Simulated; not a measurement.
# TaO (quartet): B2PLYP, PBE-QIDH, RPA-PBE over vertical spin and charge gaps, def2-SVP

How well do these functionals follow the top wave-function level for TaO (quartet) over vertical spin and charge gaps?

Computed with an electronic-structure code, Gaussian basis. Level: def2-SVP, all electrons in the functionals, frozen cores in the correlation of double hybrids and RPA.

The runs, in order: B2PLYP, PBE-QIDH, RPA-PBE, at charge 0, quartet; charge 0, doublet; charge 0, sextet; charge 1, triplet; charge 1, quintet (not every functional at every point).

10 further runs of the same task are left out: 2 for a known fault of the program, 3 that didn't finish, 5 set aside as unsound or not needed.

## Step 1: The system

The geometry is a PBE0/def2-TZVP stationary point (not a proven minimum). No spin-orbit coupling is included. Elements past krypton take def2 core potentials.

2 atoms, charge 0, spin multiplicity 4.

Atoms are counted from 1 here; the program's logs count them from 0.

Bond lengths: Ta1–O2 1.699 Å.

No dispersion term is added.

The geometry shown and the zero of energy belong to the point charge 0, quartet. The yardstick, UCCSD(T), and other wave-function levels (R restricted, U unrestricted, valence and pair active spaces) come from earlier runs.

## Step 2: B2PLYP, charge 0, quartet

Input file in.yaml:

```yaml
crystal:
  periodic: [false, false, false]
  atoms:
    - {symbol: Ta, position_ang: [0.000000, 0.000000, 0.000000]}
    - {symbol: O, position_ang: [0.000000, 0.000000, 1.698600]}
basis:
  gaussian: {orbitals: def2-SVP}
magnetization: {spin_polarized: true, initial_magnetization: 3}
hamiltonian: {xc: {name: B2PLYP}}
correlation: {electrons: outside_noble_gas}
```

Run with:

```console
dft run in.yaml --threads 1 --pin off --events-out ev --progress --plain --max-ram 2393MiB
```

What it wrote:

```text
Functional definition: B2PLYP
  name "B2PLYP"
  cite "Grimme, J. Chem. Phys. 124, 034108 (2006) doi:10.1063/1.2148954"
  cite "Becke, Phys. Rev. A 38, 3098 (1988) doi:10.1103/PhysRevA.38.3098"
  cite "Lee, Yang & Parr, Phys. Rev. B 37, 785 (1988) doi:10.1103/PhysRevB.37.785"
  parameter a = 0.53
  parameter c = 0.27
  exchange = (1 - a)*b88_x + a*exact_x
  correlation = (1 - c)*lyp_c + c*(mp2_os + mp2_ss)
443 factors; integrals over basis functions are off by at most 7.9e-4 eV
mean field evaluation 1: about -3578.6582 eV, gradient 4.0e1 eV
mean field evaluation 2: about -3578.7528 eV, gradient 4.0e1 eV
mean field evaluation 4: about -3585.1348 eV, gradient 4.5e0 eV
mean field evaluation 8: about -3585.3026 eV, gradient 9.0e-1 eV
mean field evaluation 16: about -3585.3352 eV, gradient 2.0e-3 eV
mean field evaluation 32: about -3584.6743 eV, gradient 4.0e0 eV
mean field evaluation 64: about -3578.5366 eV, gradient 1.1e1 eV
mean field -3585.33523098 eV, -131.7586395112 hartree, gradient 6.5e-6 eV, S^2 3.772693; 4 other end points of the search recorded, 0 dependent functions left out
5 core orbitals not correlated: weight in the atoms' cores, before any rotation towards them, 0.968 or more for the frozen orbitals, at most 0.026 for the correlated occupied ones
reference -3585.33534303 eV, -131.7586436287 hartree; 7, 4 occupied and 34, 37 virtual orbitals, 443 factors
second order -10.61116110 eV of doubles, -0.00000000 eV of singles
Total energy: -3588.20035653 eV, -131.8639309327 hartree
```

Run time: 2.5 s. Hardware: 1 thread of AMD EPYC 9R45, shared host.

From the report: ⟨S²⟩ of the determinant 3.773 (pure quartet: 3.75).

## Step 3: B2PLYP, charge 0, doublet

Edit in.yaml of step 2 so:

```diff
@@ -7,3 +7,3 @@
   gaussian: {orbitals: def2-SVP}
-magnetization: {spin_polarized: true, initial_magnetization: 3}
+magnetization: {spin_polarized: true, initial_magnetization: 1}
 hamiltonian: {xc: {name: B2PLYP}}
```

Same command.

What it wrote, cut to the lines that bear on the results:

```text
Functional definition: B2PLYP
  name "B2PLYP"
  cite "Grimme, J. Chem. Phys. 124, 034108 (2006) doi:10.1063/1.2148954"
  cite "Becke, Phys. Rev. A 38, 3098 (1988) doi:10.1103/PhysRevA.38.3098"
  cite "Lee, Yang & Parr, Phys. Rev. B 37, 785 (1988) doi:10.1103/PhysRevB.37.785"
[...]
443 factors; integrals over basis functions are off by at most 7.9e-4 eV
[...]
mean field -3585.57693139 eV, -131.7675218372 hartree, gradient 5.0e-6 eV, S^2 0.831265; 8 other end points of the search recorded, 0 dependent functions left out
5 core orbitals not correlated: weight in the atoms' cores, before any rotation towards them, 0.973 or more for the frozen orbitals, at most 0.022 for the correlated occupied ones
reference -3585.57704070 eV, -131.7675258544 hartree; 6, 5 occupied and 35, 36 virtual orbitals, 443 factors
second order -11.47479138 eV of doubles, -0.00000000 eV of singles
Total energy: -3588.67523437 eV, -131.8813823718 hartree
```

Run time: 3.6 s. Hardware: 1 thread of AMD EPYC 9R45, shared host.

From the report: ⟨S²⟩ of the determinant 0.831 (pure doublet: 0.75).

From charge 0, quartet: -0.475 eV.

## Step 4: B2PLYP, charge 0, sextet

Edit in.yaml of step 3 so:

```diff
@@ -7,3 +7,3 @@
   gaussian: {orbitals: def2-SVP}
-magnetization: {spin_polarized: true, initial_magnetization: 1}
+magnetization: {spin_polarized: true, initial_magnetization: 5}
 hamiltonian: {xc: {name: B2PLYP}}
```

Same command.

What it wrote, cut to the lines that bear on the results:

```text
Functional definition: B2PLYP
  name "B2PLYP"
  cite "Grimme, J. Chem. Phys. 124, 034108 (2006) doi:10.1063/1.2148954"
  cite "Becke, Phys. Rev. A 38, 3098 (1988) doi:10.1103/PhysRevA.38.3098"
  cite "Lee, Yang & Parr, Phys. Rev. B 37, 785 (1988) doi:10.1103/PhysRevB.37.785"
[...]
443 factors; integrals over basis functions are off by at most 7.9e-4 eV
[...]
mean field -3580.61237539 eV, -131.5850777693 hartree, gradient 6.0e-6 eV, S^2 8.753392; 8 other end points of the search recorded, 0 dependent functions left out
5 core orbitals not correlated: weight in the atoms' cores, before any rotation towards them, 0.949 or more for the frozen orbitals, at most 0.044 for the correlated occupied ones
reference -3580.61248490 eV, -131.5850817936 hartree; 8, 3 occupied and 33, 38 virtual orbitals, 443 factors
second order -6.69879426 eV of doubles, -0.00000000 eV of singles
Total energy: -3582.42115935 eV, -131.6515493537 hartree
```

Run time: 4.5 s. Hardware: 1 thread of AMD EPYC 9R45, shared host.

From the report: ⟨S²⟩ of the determinant 8.753 (pure sextet: 8.75).

From charge 0, quartet: +5.779 eV.

## Step 5: B2PLYP, charge 1, triplet

Edit in.yaml of step 4 so:

```diff
@@ -7,3 +7,4 @@
   gaussian: {orbitals: def2-SVP}
-magnetization: {spin_polarized: true, initial_magnetization: 5}
+total_charge: 1
+magnetization: {spin_polarized: true, initial_magnetization: 2}
 hamiltonian: {xc: {name: B2PLYP}}
```

Same command.

What it wrote, cut to the lines that bear on the results:

```text
Functional definition: B2PLYP
  name "B2PLYP"
  cite "Grimme, J. Chem. Phys. 124, 034108 (2006) doi:10.1063/1.2148954"
  cite "Becke, Phys. Rev. A 38, 3098 (1988) doi:10.1103/PhysRevA.38.3098"
  cite "Lee, Yang & Parr, Phys. Rev. B 37, 785 (1988) doi:10.1103/PhysRevB.37.785"
[...]
443 factors; integrals over basis functions are off by at most 7.9e-4 eV
[...]
mean field -3578.12146666 eV, -131.4935385620 hartree, gradient 3.3e-6 eV, S^2 2.026323; 2 other end points of the search recorded, 0 dependent functions left out
5 core orbitals not correlated: weight in the atoms' cores, before any rotation towards them, 0.973 or more for the frozen orbitals, at most 0.022 for the correlated occupied ones
reference -3578.12158563 eV, -131.4935429339 hartree; 6, 4 occupied and 35, 37 virtual orbitals, 443 factors
second order -11.10641067 eV of doubles, -0.00000000 eV of singles
Total energy: -3581.12031651 eV, -131.6037442612 hartree
```

Wall time 1.4 s (1 thread of AMD EPYC 9R45, shared host).

From the report: ⟨S²⟩ of the determinant 2.026 (pure triplet: 2.00).

From charge 0, quartet: +7.080 eV.

## Step 6: B2PLYP, charge 1, quintet

Edit in.yaml of step 5 so:

```diff
@@ -8,3 +8,3 @@
 total_charge: 1
-magnetization: {spin_polarized: true, initial_magnetization: 2}
+magnetization: {spin_polarized: true, initial_magnetization: 4}
 hamiltonian: {xc: {name: B2PLYP}}
```

Same command.

What it wrote, cut to the lines that bear on the results:

```text
Functional definition: B2PLYP
  name "B2PLYP"
  cite "Grimme, J. Chem. Phys. 124, 034108 (2006) doi:10.1063/1.2148954"
  cite "Becke, Phys. Rev. A 38, 3098 (1988) doi:10.1103/PhysRevA.38.3098"
  cite "Lee, Yang & Parr, Phys. Rev. B 37, 785 (1988) doi:10.1103/PhysRevB.37.785"
[...]
443 factors; integrals over basis functions are off by at most 7.9e-4 eV
[...]
mean field -3574.74168473 eV, -131.3693338668 hartree, gradient 1.1e-6 eV, S^2 6.003137; 8 other end points of the search recorded, 0 dependent functions left out
5 core orbitals not correlated: weight in the atoms' cores, before any rotation towards them, 0.956 or more for the frozen orbitals, at most 0.038 for the correlated occupied ones
reference -3574.74180236 eV, -131.3693381896 hartree; 7, 3 occupied and 34, 38 virtual orbitals, 443 factors
second order -6.63145293 eV of doubles, -0.00000000 eV of singles
Total energy: -3576.53229465 eV, -131.4351375676 hartree
```

Run time: 4.1 s. Hardware: 1 thread of AMD EPYC 9R45, shared host.

From the report: ⟨S²⟩ of the determinant 6.003 (pure quintet: 6.00).

From charge 0, quartet: +11.668 eV.

## Step 7: PBE-QIDH, charge 0, quartet

Input file in.yaml:

```yaml
crystal:
  periodic: [false, false, false]
  atoms:
    - {symbol: Ta, position_ang: [0.000000, 0.000000, 0.000000]}
    - {symbol: O, position_ang: [0.000000, 0.000000, 1.698600]}
basis:
  gaussian: {orbitals: def2-SVP}
magnetization: {spin_polarized: true, initial_magnetization: 3}
hamiltonian: {xc: {name: PBE-QIDH}}
correlation: {electrons: outside_noble_gas}
```

Launched as before.

What it wrote, cut to the lines that bear on the results:

```text
Functional definition: PBE-QIDH
  name "PBE-QIDH"
  cite "Brémond, Sancho-García, Pérez-Jiménez & Adamo, J. Chem. Phys. 141, 031101 (2014) doi:10.1063/1.4890314"
  cite "Perdew, Burke & Ernzerhof, Phys. Rev. Lett. 77, 3865 (1996) doi:10.1103/PhysRevLett.77.3865"
[...]
443 factors; integrals over basis functions are off by at most 7.9e-4 eV
[...]
mean field -3583.45675611 eV, -131.6896068329 hartree, gradient 3.6e-6 eV, S^2 3.789398; 4 other end points of the search recorded, 0 dependent functions left out
5 core orbitals not correlated: weight in the atoms' cores, before any rotation towards them, 0.962 or more for the frozen orbitals, at most 0.032 for the correlated occupied ones
reference -3583.45676739 eV, -131.6896072475 hartree; 7, 4 occupied and 34, 37 virtual orbitals, 443 factors
second order -9.43881833 eV of doubles, -0.00000000 eV of singles
Total energy: -3586.60304017 eV, -131.8052306394 hartree
```

Wall time 1.5 s (1 thread of AMD EPYC 9R45, shared host).

From the report: ⟨S²⟩ of the determinant 3.789 (pure quartet: 3.75).

## Step 8: PBE-QIDH, charge 0, sextet

Edit in.yaml of step 7 so:

```diff
@@ -7,3 +7,3 @@
   gaussian: {orbitals: def2-SVP}
-magnetization: {spin_polarized: true, initial_magnetization: 3}
+magnetization: {spin_polarized: true, initial_magnetization: 5}
 hamiltonian: {xc: {name: PBE-QIDH}}
```

The command is unchanged.

What it wrote, cut to the lines that bear on the results:

```text
Functional definition: PBE-QIDH
  name "PBE-QIDH"
  cite "Brémond, Sancho-García, Pérez-Jiménez & Adamo, J. Chem. Phys. 141, 031101 (2014) doi:10.1063/1.4890314"
  cite "Perdew, Burke & Ernzerhof, Phys. Rev. Lett. 77, 3865 (1996) doi:10.1103/PhysRevLett.77.3865"
[...]
443 factors; integrals over basis functions are off by at most 7.9e-4 eV
[...]
mean field -3579.10979236 eV, -131.5298588616 hartree, gradient 2.2e-6 eV, S^2 8.755027; 8 other end points of the search recorded, 0 dependent functions left out
5 core orbitals not correlated: weight in the atoms' cores, before any rotation towards them, 0.940 or more for the frozen orbitals, at most 0.052 for the correlated occupied ones
reference -3579.10980369 eV, -131.5298592779 hartree; 8, 3 occupied and 33, 38 virtual orbitals, 443 factors
second order -6.14204705 eV of doubles, -0.00000000 eV of singles
Total energy: -3581.15715271 eV, -131.6050979666 hartree
```

It took 4 s on 1 thread of AMD EPYC 9R45, shared host.

From the report: ⟨S²⟩ of the determinant 8.755 (pure sextet: 8.75).

From charge 0, quartet: +5.446 eV.

## Step 9: RPA-PBE, charge 0, quartet

Input file in.yaml:

```yaml
crystal:
  periodic: [false, false, false]
  atoms:
    - {symbol: Ta, position_ang: [0.000000, 0.000000, 0.000000]}
    - {symbol: O, position_ang: [0.000000, 0.000000, 1.698600]}
basis:
  gaussian: {orbitals: def2-SVP}
magnetization: {spin_polarized: true, initial_magnetization: 3}
hamiltonian: {xc: {name: PBE}}
correlation: {method: rpa, electrons: outside_noble_gas}
```

The command is unchanged.

What it wrote, cut to the lines that bear on the results:

```text
Functional definition: PBE
  name "PBE"
  cite "Perdew, Burke & Ernzerhof, Phys. Rev. Lett. 77, 3865 (1996) doi:10.1103/PhysRevLett.77.3865"
  parent pbe
[...]
443 factors; integrals over basis functions are off by at most 7.9e-4 eV
[...]
mean field -3594.02512867 eV, -132.0779873608 hartree, gradient 3.4e-7 eV, S^2 3.767815; 8 other end points of the search recorded, 0 dependent functions left out
5 core orbitals not correlated: weight in the atoms' cores, before any rotation towards them, 0.979 or more for the frozen orbitals, at most 0.017 for the correlated occupied ones
reference -3567.85261511 eV, -131.1161652281 hartree; 7, 4 occupied and 34, 37 virtual orbitals, 443 factors
Total energy: -3579.90060318 eV, -131.5589206232 hartree
```

It took 3 s on 1 thread of AMD EPYC 9R45, shared host.

From the report: ⟨S²⟩ of the determinant 3.768 (pure quartet: 3.75).

## Step 10: RPA-PBE, charge 0, doublet

Edit in.yaml of step 9 so:

```diff
@@ -7,3 +7,3 @@
   gaussian: {orbitals: def2-SVP}
-magnetization: {spin_polarized: true, initial_magnetization: 3}
+magnetization: {spin_polarized: true, initial_magnetization: 1}
 hamiltonian: {xc: {name: PBE}}
```

Launched as before.

What it wrote, cut to the lines that bear on the results:

```text
Functional definition: PBE
  name "PBE"
  cite "Perdew, Burke & Ernzerhof, Phys. Rev. Lett. 77, 3865 (1996) doi:10.1103/PhysRevLett.77.3865"
  parent pbe
[...]
443 factors; integrals over basis functions are off by at most 7.9e-4 eV
[...]
mean field -3594.24994849 eV, -132.0862493371 hartree, gradient 1.8e-6 eV, S^2 1.035902; 15 other end points of the search recorded, 0 dependent functions left out
5 core orbitals not correlated: weight in the atoms' cores, before any rotation towards them, 0.981 or more for the frozen orbitals, at most 0.015 for the correlated occupied ones
reference -3567.57061935 eV, -131.1058020748 hartree; 6, 5 occupied and 35, 36 virtual orbitals, 443 factors
Total energy: -3580.25734490 eV, -131.5720306393 hartree
```

It took 7 s on 1 thread of AMD EPYC 9R45, shared host.

From the report: ⟨S²⟩ of the determinant 1.036 (pure doublet: 0.75).

From charge 0, quartet: -0.357 eV.

## Step 11: RPA-PBE, charge 0, sextet

Edit in.yaml of step 10 so:

```diff
@@ -7,3 +7,3 @@
   gaussian: {orbitals: def2-SVP}
-magnetization: {spin_polarized: true, initial_magnetization: 1}
+magnetization: {spin_polarized: true, initial_magnetization: 5}
 hamiltonian: {xc: {name: PBE}}
```

Launched as before.

What it wrote, cut to the lines that bear on the results:

```text
Functional definition: PBE
  name "PBE"
  cite "Perdew, Burke & Ernzerhof, Phys. Rev. Lett. 77, 3865 (1996) doi:10.1103/PhysRevLett.77.3865"
  parent pbe
[...]
443 factors; integrals over basis functions are off by at most 7.9e-4 eV
[...]
mean field -3588.28024404 eV, -131.8668667447 hartree, gradient 4.1e-6 eV, S^2 8.752670; 9 other end points of the search recorded, 0 dependent functions left out
5 core orbitals not correlated: weight in the atoms' cores, before any rotation towards them, 0.964 or more for the frozen orbitals, at most 0.030 for the correlated occupied ones
reference -3564.52449804 eV, -130.9938591814 hartree; 8, 3 occupied and 33, 38 virtual orbitals, 443 factors
Total energy: -3574.43553966 eV, -131.3580832430 hartree
```

Run time: 8 s. Hardware: 1 thread of AMD EPYC 9R45, shared host.

From the report: ⟨S²⟩ of the determinant 8.753 (pure sextet: 8.75).

From charge 0, quartet: +5.465 eV.

## Step 12: RPA-PBE, charge 1, triplet

Edit in.yaml of step 11 so:

```diff
@@ -7,3 +7,4 @@
   gaussian: {orbitals: def2-SVP}
-magnetization: {spin_polarized: true, initial_magnetization: 5}
+total_charge: 1
+magnetization: {spin_polarized: true, initial_magnetization: 2}
 hamiltonian: {xc: {name: PBE}}
```

Same command.

What it wrote, cut to the lines that bear on the results:

```text
Functional definition: PBE
  name "PBE"
  cite "Perdew, Burke & Ernzerhof, Phys. Rev. Lett. 77, 3865 (1996) doi:10.1103/PhysRevLett.77.3865"
  parent pbe
[...]
443 factors; integrals over basis functions are off by at most 7.9e-4 eV
[...]
mean field -3586.51730923 eV, -131.8020800853 hartree, gradient 2.4e-6 eV, S^2 2.013603; 4 other end points of the search recorded, 0 dependent functions left out
5 core orbitals not correlated: weight in the atoms' cores, before any rotation towards them, 0.982 or more for the frozen orbitals, at most 0.014 for the correlated occupied ones
reference -3560.92419284 eV, -130.8615504057 hartree; 6, 4 occupied and 35, 37 virtual orbitals, 443 factors
Total energy: -3572.78223308 eV, -131.2973253469 hartree
```

It took 2.1 s on 1 thread of AMD EPYC 9R45, shared host.

From the report: ⟨S²⟩ of the determinant 2.014 (pure triplet: 2.00).

From charge 0, quartet: +7.118 eV.

## Step 13: RPA-PBE, charge 1, quintet

Edit in.yaml of step 12 so:

```diff
@@ -8,3 +8,3 @@
 total_charge: 1
-magnetization: {spin_polarized: true, initial_magnetization: 2}
+magnetization: {spin_polarized: true, initial_magnetization: 4}
 hamiltonian: {xc: {name: PBE}}
```

The command is unchanged.

What it wrote, cut to the lines that bear on the results:

```text
Functional definition: PBE
  name "PBE"
  cite "Perdew, Burke & Ernzerhof, Phys. Rev. Lett. 77, 3865 (1996) doi:10.1103/PhysRevLett.77.3865"
  parent pbe
[...]
443 factors; integrals over basis functions are off by at most 7.9e-4 eV
[...]
mean field -3582.05758022 eV, -131.6381880671 hartree, gradient 5.2e-6 eV, S^2 6.002431; 15 other end points of the search recorded, 0 dependent functions left out
5 core orbitals not correlated: weight in the atoms' cores, before any rotation towards them, 0.970 or more for the frozen orbitals, at most 0.025 for the correlated occupied ones
reference -3558.91804296 eV, -130.7878257575 hartree; 7, 3 occupied and 34, 38 virtual orbitals, 443 factors
Total energy: -3568.50716483 eV, -131.1402194864 hartree
```

Wall time 6 s (1 thread of AMD EPYC 9R45, shared host).

From the report: ⟨S²⟩ of the determinant 6.002 (pure quintet: 6.00).

From charge 0, quartet: +11.393 eV.

## Step 14: The comparison

No level is safe as a reference over these points; UCCSD(T) serves as a yardstick only. It comes from earlier runs at the same points. Energies in eV, counted from charge 0, quartet; blanks weren't run or aren't comparable.

| level | quartet to doublet | quartet to sextet | ionisation to the triplet cation | ionisation to the quintet cation |
| --- | --- | --- | --- | --- |
| UCCSD(T) | -0.429 | 5.572 | 6.970 | 11.340 |
| B2PLYP | -0.475 | 5.779 | 7.080 | 11.668 |
| PBE-QIDH |  | 5.446 |  |  |
| RPA-PBE | -0.357 | 5.465 | 7.118 | 11.393 |

Largest miss and mean time a point (UCCSD(T) took 6.1 s a point; shared hosts):

| level | largest miss (eV) | where | time a point |
| --- | --- | --- | --- |
| B2PLYP | +0.328 | ionisation to the quintet cation | 3.2 s |
| PBE-QIDH | -0.126 | quartet to sextet | 2.7 s |
| RPA-PBE | +0.148 | ionisation to the triplet cation | 5.2 s |

## Step 15: Summary of results

| quantity | value |
| --- | --- |
| quartet to doublet, UCCSD(T) | -0.429 eV |
| quartet to sextet, UCCSD(T) | 5.572 eV |
| ionisation to the triplet cation, UCCSD(T) | 6.970 eV |
| ionisation to the quintet cation, UCCSD(T) | 11.340 eV |
| largest miss, B2PLYP | +0.328 eV (ionisation to the quintet cation) |
| largest miss, PBE-QIDH | -0.126 eV (quartet to sextet) |
| largest miss, RPA-PBE | +0.148 eV (ionisation to the triplet cation) |

**Reading.** Misses are known at 4 of 4 points at best, and only functionals with that many are ranked. Of the functionals, RPA-PBE keep the smallest largest miss at the points compared (at most 0.148 eV) and B2PLYP strays most (0.328 eV, at ionisation to the quintet cation). Functionals and the yardstick converge differently with the basis, so part of each miss in def2-SVP is the basis. The yardstick itself may be off where one determinant is a poor start.
